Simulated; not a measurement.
# BN: Al on a B site, part 2 of 3

Aim: put Al on a B site into a supercell of BN, relax it, and see where its spin, its levels and any extra charge sit.

DFT PBE, scalar-relativistic, plane waves, PAW.

### 4 The neutral defect

input.yaml reads:

```yaml
crystal:
  lattice:
    - [-3.830909, 2.211777, -4.226855]
    - [3.830909, -2.211777, -4.226855]
    - [-3.830909, -6.63533, 4.226855]
  atoms:
    - { symbol: Al, position: [0.6640517344, 0.3298605689, 0.0004703638], spin: 0.2 }
    - { symbol: B, position: [0.1708260391, 0.8340980812, 0.000464288] }
    - { symbol: B, position: [0.8364614153, -0.0062489121, 0.8326132982] }
    - { symbol: B, position: [0.3271587501, 0.4982136227, 0.8277629704] }
    - { symbol: B, position: [-0.0002083105, 0.6659876086, 0.665759674] }
    - { symbol: B, position: [0.4928540399, 0.1639220287, 0.661198111] }
    - { symbol: B, position: [0.1644230238, 0.3325561996, 0.4991593259] }
    - { symbol: B, position: [0.6657240629, 0.8338635048, 0.5017735365] }
    - { symbol: B, position: [0.3345086484, 0.0007155965, 0.3351820548] }
    - { symbol: B, position: [0.8321177903, 0.5031901238, 0.3397352615] }
    - { symbol: B, position: [0.4998605617, 0.6709077855, 0.1731748238] }
    - { symbol: B, position: [0.0043176516, 0.1616097151, 0.1683089167] }
    - { symbol: B, position: [0.5865921427, 0.9082507348, 0.0004724178] }
    - { symbol: B, position: [0.0890476129, 0.4203402832, 0.0004795019] }
    - { symbol: B, position: [0.7549009331, 0.58646591, 0.8321474337] }
    - { symbol: B, position: [0.2426911725, 0.0806077983, 0.8280845918] }
    - { symbol: B, position: [0.9144327328, 0.2496230331, 0.6661082783] }
    - { symbol: B, position: [0.4157198198, 0.7491087083, 0.6664868451] }
    - { symbol: B, position: [0.0820130945, 0.9160305135, 0.4993051411] }
    - { symbol: B, position: [0.5831893217, 0.4171912207, 0.5016476996] }
    - { symbol: B, position: [0.2487994154, 0.5839941078, 0.3348404693] }
    - { symbol: B, position: [0.7497043777, 0.0831030809, 0.3344651847] }
    - { symbol: B, position: [0.4150868553, 0.2530236719, 0.1728788039] }
    - { symbol: B, position: [0.9232372801, 0.7548249352, 0.1688100612] }
    - { symbol: "N", position: [0.8738476514, 0.5400714854, 0.0004777015], spin: 0.2 }
    - { symbol: "N", position: [0.3578676213, 0.0234796542, 0.0004644761] }
    - { symbol: "N", position: [0.0179554426, 0.1871674677, 0.8334231923] }
    - { symbol: "N", position: [0.5199822504, 0.6835367304, 0.8318363692] }
    - { symbol: "N", position: [0.1855025575, 0.8512471862, 0.6649539258] }
    - { symbol: "N", position: [0.6861014659, 0.3533355621, 0.6669629168] }
    - { symbol: "N", position: [0.3529966877, 0.5199317496, 0.500255684] }
    - { symbol: "N", position: [0.8532161573, 0.0201482071, 0.500700633] }
    - { symbol: "N", position: [0.5210259459, 0.1867854671, 0.3360072566] }
    - { symbol: "N", position: [0.0196236681, 0.6868679033, 0.3339946506] }
    - { symbol: "N", position: [0.6886244794, 0.8521871607, 0.1691039226] }
    - { symbol: "N", position: [0.1850047324, 0.3542258975, 0.1675136023] }
    - { symbol: "N", position: [0.7842440087, 0.0737356613, 0.0004527763], spin: 0.2 }
    - { symbol: "N", position: [0.276358763, 0.6042991625, 0.0004642175] }
    - { symbol: "N", position: [0.9425599521, 0.7694300041, 0.8307461857] }
    - { symbol: "N", position: [0.4082446239, 0.261963247, 0.8122482747], spin: 0.2 }
    - { symbol: "N", position: [0.0988256978, 0.4379070366, 0.6640172764] }
    - { symbol: "N", position: [0.6025575379, 0.9370250998, 0.6675524185] }
    - { symbol: "N", position: [0.2669606484, 0.1023201275, 0.4963220028] }
    - { symbol: "N", position: [0.7711141126, 0.6064751395, 0.5046221814] }
    - { symbol: "N", position: [0.435280445, 0.7743670234, 0.3369217504] }
    - { symbol: "N", position: [0.9354889878, 0.2699376319, 0.3333839747] }
    - { symbol: "N", position: [0.5964786808, 0.4502060892, 0.1886934977], spin: 0.2 }
    - { symbol: "N", position: [0.1122887119, 0.9391691888, 0.1701920313] }
magnetization:
  spin_polarized: true
basis:
  ecutwfc: 420
  fft_grid_basis: typed
kpoints:
  mp_grid: { grid: [2, 2, 2] }
hamiltonian:
  xc: pbe
  pseudopotentials: { kind: paw }
scf:
  occupations: { method: gaussian, width: 0.05 }
output:
  forces: true
  stress: false
  eigenvalues: true
  bader: true
  write_density: true
  volumetric_format: npy
  populations: true
```

On the command line:

```console
> dft run input.yaml --threads 4 --pin off --max-ram 10240MiB --backend cpu --events-out ev --progress --plain --runs-dir out
```

Log:

```text
Warning: RAYON_NUM_THREADS=4 ignored (pool sized by the plan → 4); use --threads N
[... 10 set-up lines as earlier in the session ...]
Crystal: 48 atoms, lattice volume = 286.517 Å³
Basis set: ecut = 420 eV, 5613 PW (Γ), exchange–correlation on 90×90×120 points (8 copies of the dense FFT grid, shifted against one another)
Bands: 145, of which v1, the nominal top of the filled ones, is band 96 counted from 1 (95 counted from 0)
[... 2 set-up lines as earlier in the session ...]
Magnetic group: BNS 1.1 (UNI 1), of the structure as read, at distance tolerance 6.6e-5 Å
k-points: 8
[... 7 set-up lines as earlier in the session ...]
Initial density: superposition of atomic densities (chi_scale 0.1, normalization cell, long waves kept (reshape's long-wave potential 0.07 eV rms))
Starting moments: Σ|m| = 1 μB on 5 of 48 sites
[... 2 set-up lines as earlier in the session ...]
SCF iter   1: F=—  HF=-13410.763626 eV  |F-HF|=—  |Δ(HF+E_count)|=         —  Δρ=7.73e-2 (↑7.31e-2 ↓7.73e-2)  dr2=5.39e1  dr2_m=8.41e-2  M=0.000 μB ∫|m|=0.142 μB  β_m=0.30  ethr=3.10e-3  ⟨swp⟩=6.0  Hψ=9807  notcnv=0  defer=338
preconditioner: auto → Resta (q_TF=auto, 2.552 Å⁻¹)  ε∞=3.8  [insulator: Δε(μ)=6.577 eV  Ē_g=18.060 eV  σ=0.050 eV  W_gap=1.00  n_scr=78 (ndim 8)  ℏωp=30.4 eV  f_vac=0.000  D(μ)=0.00/eV (n_scr^D=0)  ε∞_Penn≈3.8]
spin=Collinear: Resta preconditioning applied to the charge; magnetization (m = ρ↑ − ρ↓) channel mixes plain (no charge-response kernel on spin).
SCF iter   2: F=—  HF=-13398.917293 eV  |F-HF|=—  |Δ(HF+E_count)|=    1.18e1  Δρ=4.73e-2 (↑4.49e-2 ↓4.73e-2)  dr2=1.93e1  dr2_m=4.37e-2  M=0.000 μB ∫|m|=0.108 μB  β_m=0.30  ethr=3.10e-3  ⟨swp⟩=2.0  Hψ=4248  notcnv=0  defer=674
SCF iter   3: F=—  HF=-13393.475676 eV  |F-HF|=—  |Δ(HF+E_count)|=    5.44e0  Δρ=2.06e-2 (↑2.06e-2 ↓2.01e-2)  dr2=2.70e0  dr2_m=2.34e-2  M=0.000 μB ∫|m|=0.085 μB  β_m=0.30  ethr=3.10e-3  ⟨swp⟩=2.8  Hψ=3377  notcnv=0  defer=674
SCF iter   4: F=—  HF=-13392.967371 eV  |F-HF|=—  |Δ(HF+E_count)|=   5.08e-1  Δρ=3.94e-3 (↑3.94e-3 ↓3.28e-3)  dr2=4.10e-2  dr2_m=1.23e-2  M=0.000 μB ∫|m|=0.064 μB  β_m=0.30  ethr=1.41e-3  ⟨swp⟩=3.2  Hψ=4259  notcnv=0  defer=662
SCF iter   5: F=—  HF=-13392.991430 eV  |F-HF|=—  |Δ(HF+E_count)|=   2.41e-2  Δρ=2.79e-3 (↑2.79e-3 ↓2.56e-3)  dr2=1.95e-2  dr2_m=6.67e-3  M=0.000 μB ∫|m|=0.049 μB  β_m=0.30  ethr=2.13e-5  ⟨swp⟩=1.3  Hψ=1743  notcnv=0  defer=662
SCF iter   6: F=—  HF=-13393.015545 eV  |F-HF|=—  |Δ(HF+E_count)|=   2.41e-2  Δρ=1.43e-3 (↑1.12e-3 ↓1.43e-3)  dr2=1.45e-3  dr2_m=3.63e-3  M=0.000 μB ∫|m|=0.038 μB  β_m=0.30  ethr=1.01e-5  ⟨swp⟩=2.0  Hψ=3316  notcnv=0  defer=662
SCF iter   7: F=—  HF=-13393.017919 eV  |F-HF|=—  |Δ(HF+E_count)|=   2.37e-3  Δρ=9.01e-4 (↑8.69e-4 ↓9.01e-4)  dr2=1.31e-4  dr2_m=1.99e-3  M=0.000 μB ∫|m|=0.030 μB  β_m=0.30  ethr=7.55e-7  ⟨swp⟩=2.0  Hψ=3194  notcnv=0  defer=662
Mixer restart at iter 7: flushing history
spin-set hold released at iteration 7 (site moments contracting): the magnetisation degrees of freedom join the quasi-Newton model from the next iteration; the mixer history was flushed
SCF iter   8: F=—  HF=-13393.018510 eV  |F-HF|=—  |Δ(HF+E_count)|=   5.90e-4  Δρ=6.65e-4 (↑6.50e-4 ↓6.65e-4)  dr2=6.97e-5  dr2_m=1.10e-3  M=0.000 μB ∫|m|=0.023 μB  β_m=0.65  ethr=6.82e-8  ⟨swp⟩=2.0  Hψ=2934  notcnv=0  defer=662
SCF iter   9: F=—  HF=-13393.019222 eV  |F-HF|=—  |Δ(HF+E_count)|=   7.13e-4  Δρ=4.54e-5 (↑3.62e-5 ↓4.54e-5)  dr2=1.74e-6  dr2_m=3.91e-6  M=0.000 μB ∫|m|=0.003 μB  β_m=0.77  ethr=3.63e-8  ⟨swp⟩=2.9  Hψ=3794  notcnv=0  defer=662
SCF iter  10: F=—  HF=-13393.019210 eV  |F-HF|=—  |Δ(HF+E_count)|=   1.26e-5  Δρ=1.67e-5 (↑1.67e-5 ↓1.05e-5)  dr2=4.04e-7  dr2_m=3.70e-7  M=0.000 μB ∫|m|=0.001 μB  β_m=0.84  ethr=9.05e-10  ⟨swp⟩=2.2  Hψ=3319  notcnv=0  defer=662
SCF iter  11: F=—  HF=-13393.019211 eV  |F-HF|=—  |Δ(HF+E_count)|=   6.56e-7  Δρ=3.52e-6 (↑1.51e-6 ↓3.52e-6)  dr2=4.34e-8  dr2_m=7.66e-9  M=0.000 μB ∫|m|=0.000 μB  β_m=0.80  ethr=5.21e-11  ⟨swp⟩=16.5  Hψ=15155  notcnv=0
SCF iter  12: F=—  HF=-13393.019211 eV  |F-HF|=—  |Δ(HF+E_count)|=   5.17e-9  Δρ=5.54e-7 (↑5.27e-7 ↓5.54e-7)  dr2=6.34e-10  dr2_m=5.97e-10  M=0.000 μB ∫|m|=0.000 μB  β_m=0.90  ethr=2.26e-11  ⟨swp⟩=3.0  Hψ=5200  notcnv=0
SCF iter  13: F=-13393.019211 eV  HF=-13393.019211 eV  |F-HF|=4.18e-11  |Δ(HF+E_count)|=   1.04e-9  Δρ=1.45e-7 (↑1.45e-7 ↓6.37e-8)  dr2=7.45e-11  dr2_m=1.26e-11  M=0.000 μB ∫|m|=0.000 μB  ethr=1.00e-12  ⟨swp⟩=2.0  Hψ=3920  notcnv=0
SCF 1 converged in 13 iterations: F = -13393.019211 eV  dr2 = 7.45e-11
WARN: the starting moments were not kept: the SCF closed with an absolute magnetisation of 8.9e-6 μB, where they sum to 1 μB in size (5 sites). That is at most 0.1 of that sum. Measured as dr2_m measures the in/out step, that magnetisation stands 2.2e-12 eV from none, at or under the dr2_threshold of 1.0e-7 eV: it is no larger than a step whose dr2_m would equal this threshold. The system may hold no moment; this SCF shows only that its start led to no more than that. To try another start: raise the starting moments (crystal.atoms[].spin, magnetization.per_species, magnetization.initial_magnetization, or on a non-collinear deck that types none of these the spinor_matrix: blocks that start its atoms; where the total moment is fixed, keep their sum and leave initial_magnetization as it is; typed ones take the place of any that the run laid by itself, positive ones on a crystal's lanthanoids without a Hubbard term where scf.initial_density.shell_occupations: [] is typed) or, if the notice of its spin-set hold's release reads "site moments contracting" or "site moments show no strong build", lengthen the hold (scf.mixing.spin_hold: { on: { confirm: 4 } }). Each may lead to a state that holds a moment. A second SCF, from the converged charge density, with the starting moments and any scf.initial_density.shell_occupations laid on it anew, would have followed, and was not run: the deck does not ask for one (magnetization.retry_lost_moments is false, the default). To let it run, set magnetization.retry_lost_moments: true and run the deck again, where that key's refused combinations let it; where memory then withholds it, that run's warning says so.
SCF converged after 13 iterations
Magnetization: 0.0000 μB (96.0000 up, 96.0000 down)
Absolute magnetization: 0.0000 μB (∫|ρ↑−ρ↓|, with the PAW one-centre terms)
Spin contamination: 0.0000 ħ² per cell (⟨S²⟩ above its minimum at these occupations)
Per-site moments (μB) at R_I (Å): [(-9.418462642293905e-8, 0.7261102615756208), (-7.905870845938936e-8, 0.6491132258967579), (-7.455929702827885e-8, 0.6318414257191907), (-7.217939522577406e-8, 0.6300705873281115), (-3.833626926550388e-8, 0.6330443607785811), (-5.5370115492303357e-8, 0.6297297532604255), (-3.236838922832831e-8, 0.6439708677860956), (-3.224806174197218e-8, 0.6439948161494197), (-3.865649713110604e-8, 0.6330531661894402), (-5.5714837542436806e-8, 0.6296892525519162), (-7.2968548738277e-8, 0.630011950009553), (-7.390273570819132e-8, 0.6318968642564237), (-8.703557183339498e-8, 0.6359061147235211), (-9.527602553875599e-8, 0.63341638668217), (-8.330478508647152e-8, 0.6339899896381228), (-6.751511737439067e-8, 0.635106628919495), (-5.218017109262171e-8, 0.6441785291814816), (-5.2678383736571086e-8, 0.6451981978191642), (-3.521641659101844e-8, 0.6434474265689032), (-3.517522389155179e-8, 0.6434650686846721), (-5.239048607667183e-8, 0.6441780652802802), (-5.258351005240891e-8, 0.6452258464005527), (-6.878179435921634e-8, 0.6351251885198698), (-8.277413050579019e-8, 0.6340303685256942), (-2.4526975619748253e-8, 0.63341638668217), (2.718268078168058e-7, 0.6563365753606462), (2.669946795404683e-7, 0.6419562286499493), (2.735648746960734e-7, 0.6426904359054612), (1.046190332327366e-7, 0.6409550826338098), (1.8270768663848515e-7, 0.6434650686846721), (1.3117453407612816e-8, 0.6444327598610282), (1.2986194545127052e-8, 0.644414290831996), (1.0470747851060016e-7, 0.6409593695001776), (1.8266928827398302e-7, 0.6434474265689032), (2.740852298140399e-7, 0.6426571482228126), (2.675974444477905e-7, 0.6419394694760646), (-6.408004322588439e-8, 0.6318414257191907), (2.749226647704817e-7, 0.6473936894400691), (1.8809405990240737e-7, 0.6330443607785811), (-8.26351038461525e-8, 0.6297297532604255), (1.0108479093848168e-7, 0.6368497640081091), (1.778310516388226e-7, 0.6439948161494197), (9.231550865391389e-8, 0.6354012640497217), (9.235335487356768e-8, 0.635387333462008), (1.0142783679992436e-7, 0.636867067970244), (1.7809604623441887e-7, 0.6439708677860956), (-8.138066414262422e-8, 0.6296892525519162), (1.8793145872325852e-7, 0.6330531661894402)]
Free energy (F): -13393.019211 eV
Harris-Foulkes:  -13393.019211 eV  (|F-HF|=4.18e-11)
Internal energy: -13393.019211 eV  (E = F + TS)
E sigma→0 (E₀):  -13393.019211 eV
Fermi energy:    13.975654 eV
--- Per-component energies (eV) ---
  E_band       = 658.026489
  E_kinetic    = 4449.453320
  E_local      = -4311.105885  (includes V_loc(G=0)·N_el)
  E_nonlocal   = 1361.789558
  E_hartree    = 1244.413104
  E_xc         = -2256.670507
  E_vxc        = -2788.521681  (∫ρ·V_xc dr)
  E_paw        = -5346.355349  (= ΣΔE_a)
  E_vpaw       = -542.417541  (= ΣTr[D̂ρ^β])
  E_aug_tail   = 0.002442  (compensation charges beyond the density's cutoff)
  E_ewald      = -8534.545893
  E_smearing   = -0.000000  (= −TS)
  E_closure    = 0.000000  (closes the sum)
  Σ components = -13393.019211   (vs F -13393.019211, Δ=0.00e0)
--- Forces (eV/Å), atoms counted from 1 ---
  atom   1  Al     0.00112412     0.00053633    -0.00067179
  atom   2  B     -0.00125951    -0.00004292    -0.02397446
  atom   3  B      0.01113565    -0.00731278    -0.01210543
  atom   4  B     -0.02410798    -0.01269105    -0.01628161
  atom   5  B     -0.00075012    -0.00678483    -0.01032356
  atom   6  B     -0.02046938    -0.01536677    -0.01276494
  atom   7  B      0.00244775     0.00181798    -0.00543314
  atom   8  B     -0.00211257    -0.00508537    -0.00556839
  atom   9  B      0.00505344     0.00400386    -0.00764562
  atom  10  B      0.00041043     0.02268984    -0.01601340
  atom  11  B      0.00183821     0.02617304    -0.02072915
  atom  12  B      0.01214502    -0.00632351    -0.01042100
  atom  13  B      0.00719245    -0.00257249     0.02179435
  atom  14  B     -0.01063253     0.00934943     0.00813587
  atom  15  B      0.01471289    -0.01018186     0.01821840
  atom  16  B     -0.00291253    -0.01213446     0.01073827
  atom  17  B     -0.01009921    -0.01547885     0.02788274
  atom  18  B     -0.00914444    -0.02089480    -0.00674676
  atom  19  B     -0.00879457     0.00231736     0.01146805
  atom  20  B     -0.00479732     0.00341180     0.01006212
  atom  21  B      0.00884673     0.01516778     0.02750622
  atom  22  B      0.01224831     0.02009885    -0.00749892
  atom  23  B      0.00940041     0.01339073     0.01127004
  atom  24  B      0.01526282    -0.00505366     0.02031137
  atom  25  N      0.00279782    -0.00273714     0.00072813
  atom  26  N     -0.00260325    -0.00249013     0.01015338
  atom  27  N      0.00258076     0.00315044     0.00736401
  atom  28  N      0.00572071     0.00374484     0.00755452
  atom  29  N      0.00227313     0.00623652     0.01564406
  atom  30  N      0.00274779     0.01047807    -0.00228285
  atom  31  N      0.00078009     0.00394717     0.00563737
  atom  32  N      0.00007760    -0.00051931     0.00465006
  atom  33  N     -0.00373714    -0.00181130     0.01507627
  atom  34  N     -0.00671727    -0.00547425    -0.00035888
  atom  35  N     -0.00088673    -0.00916296     0.01041729
  atom  36  N     -0.00372434    -0.00619318     0.00819489
  atom  37  N     -0.02649804     0.01096373    -0.01301694
  atom  38  N      0.00198914    -0.00312579    -0.00613543
  atom  39  N     -0.00094640     0.01339166    -0.00443223
  atom  40  N      0.01996546     0.01996231    -0.01850378
  atom  41  N      0.01200966    -0.00071128    -0.00613128
  atom  42  N      0.00405636     0.01083515    -0.00746037
  atom  43  N      0.00425590     0.00585653    -0.00479860
  atom  44  N     -0.00290257    -0.00484807    -0.00244191
  atom  45  N      0.00712266    -0.00911120    -0.00584692
  atom  46  N     -0.00360263    -0.00950761    -0.00672417
  atom  47  N     -0.00884747    -0.02674859    -0.01370637
  atom  48  N     -0.01264911    -0.00515946    -0.00479081
  max |Σ_I F_I| component: 1.30e-6 eV/Å
--- Band table (eV; the first three rows and the last of 16) ---
[... 4 lines left out ...]
--- Löwdin populations: 48 sites ---
  site symbol       q [e]    m [muB]
     0     Al      1.6655    -0.0000
     1      B      2.6704    -0.0000
     2      B      2.6958    -0.0000
     3      B      2.6952    -0.0000
     4      B      2.6931    -0.0000
     5      B      2.6935    -0.0000
     6      B      2.6796    -0.0000
     7      B      2.6796    -0.0000
     8      B      2.6931    -0.0000
     9      B      2.6935    -0.0000
    10      B      2.6952    -0.0000
    11      B      2.6958    -0.0000
    12      B      2.6921    -0.0000
    13      B      2.6910    -0.0000
    14      B      2.6873    -0.0000
    15      B      2.6902    -0.0000
    16      B      2.6802    -0.0000
    17      B      2.6815    -0.0000
    18      B      2.6786    -0.0000
    19      B      2.6786    -0.0000
    20      B      2.6802    -0.0000
    21      B      2.6815    -0.0000
    22      B      2.6902    -0.0000
    23      B      2.6873    -0.0000
    24      N      5.4949     0.0000
    25      N      5.3170     0.0000
    26      N      5.2915     0.0000
    27      N      5.2914     0.0000
    28      N      5.2884     0.0000
    29      N      5.2896     0.0000
    30      N      5.2884     0.0000
    31      N      5.2884     0.0000
    32      N      5.2884     0.0000
    33      N      5.2896     0.0000
    34      N      5.2914     0.0000
    35      N      5.2914     0.0000
    36      N      5.5028    -0.0000
    37      N      5.2935     0.0000
    38      N      5.2839     0.0000
    39      N      5.5013    -0.0000
    40      N      5.2856     0.0000
    41      N      5.2930     0.0000
    42      N      5.2844     0.0000
    43      N      5.2844     0.0000
    44      N      5.2856     0.0000
    45      N      5.2930     0.0000
    46      N      5.5013    -0.0000
    47      N      5.2839     0.0000
  spilling = 0.003794 (of n_electrons = 192.000000)
--- Bader charges: 48 sites ---
  site symbol  charge [e]  shift [e]    m [muB]
     0     Al      2.4666     0.0030     0.0000
     1      B      2.1521     0.0003     0.0000
     2      B      2.1697     0.0003     0.0000
     3      B      2.1704     0.0003     0.0000
     4      B      2.1800     0.0003     0.0000
     5      B      2.1672     0.0003     0.0000
     6      B      2.1614     0.0003     0.0000
     7      B      2.1614     0.0003     0.0000
     8      B      2.1800     0.0003     0.0000
     9      B      2.1672     0.0003     0.0000
    10      B      2.1704     0.0003     0.0000
    11      B      2.1697     0.0003     0.0000
    12      B      2.1700     0.0003     0.0000
    13      B      2.1650     0.0003     0.0000
    14      B      2.1650     0.0003     0.0000
    15      B      2.1700     0.0003     0.0000
    16      B      2.1613     0.0003     0.0000
    17      B      2.1620     0.0003     0.0000
    18      B      2.1618     0.0003     0.0000
    19      B      2.1618     0.0003     0.0000
    20      B      2.1612     0.0003     0.0000
    21      B      2.1619     0.0003     0.0000
    22      B      2.1700     0.0003     0.0000
    23      B      2.1650     0.0003     0.0000
    24      N     -2.2589     0.0010     0.0000
    25      N     -2.1468     0.0002     0.0000
    26      N     -2.1583     0.0002     0.0000
    27      N     -2.1580     0.0002     0.0000
    28      N     -2.1638     0.0003     0.0000
    29      N     -2.1597     0.0003     0.0000
    30      N     -2.1610     0.0003     0.0000
    31      N     -2.1610     0.0003     0.0000
    32      N     -2.1640     0.0003     0.0000
    33      N     -2.1597     0.0002     0.0000
    34      N     -2.1580     0.0002     0.0000
    35      N     -2.1584     0.0002     0.0000
    36      N     -2.2630     0.0011     0.0000
    37      N     -2.1582     0.0002     0.0000
    38      N     -2.1719     0.0003     0.0000
    39      N     -2.2667     0.0011     0.0000
    40      N     -2.1665     0.0003     0.0000
    41      N     -2.1558     0.0002     0.0000
    42      N     -2.1702     0.0003     0.0000
    43      N     -2.1702     0.0003     0.0000
    44      N     -2.1666     0.0003     0.0000
    45      N     -2.1558     0.0002     0.0000
    46      N     -2.2668     0.0011     0.0000
    47      N     -2.1719     0.0003     0.0000
  estimated error of the sums over rays = 4.7e-4 e
```

It took 4.2 min on 4 threads of Arm Neoverse N1, shared host; peak memory 1.5 GiB.

Density of the defect cell less that of the perfect one in a lattice plane of the grid's cell (edges 6.12 and 6.12 Å, at 0.000 of the third edge), which holds Al and B and N.

Ten even steps from '0' (-0.96 e/Å³) to '9' (1.43 e/Å³):
```
433333333333344445665444
333333333333443344444444
333443344444443344444443
333433444444444444444443
433333444444444444444444
443333344444444444444444
444333344444444443345665
544333444444444433335787
544333444444444433223577
544333444444433333113445
444344444444333322101234
344344444443332211112333
344444444443321222123333
333344444433332221123333
333344444443332110123334
444444334444433210012333
444443334444443320012334
444443334444443321444544
444433333444433334578754
444333333344333346898644
```
Columns run along the first of these edges and rows up along the second, over one cell in 24 and 20 even steps from the bottom left corner. Atoms in the plane (fractional): Al at (0.66, 0.33), B at (0.17, 0.83), B at (0.59, 0.91), B at (0.09, 0.42), N at (0.87, 0.54), N at (0.36, 0.02), N at (0.78, 0.07), N at (0.28, 0.60).

[end of part 2 of 3]
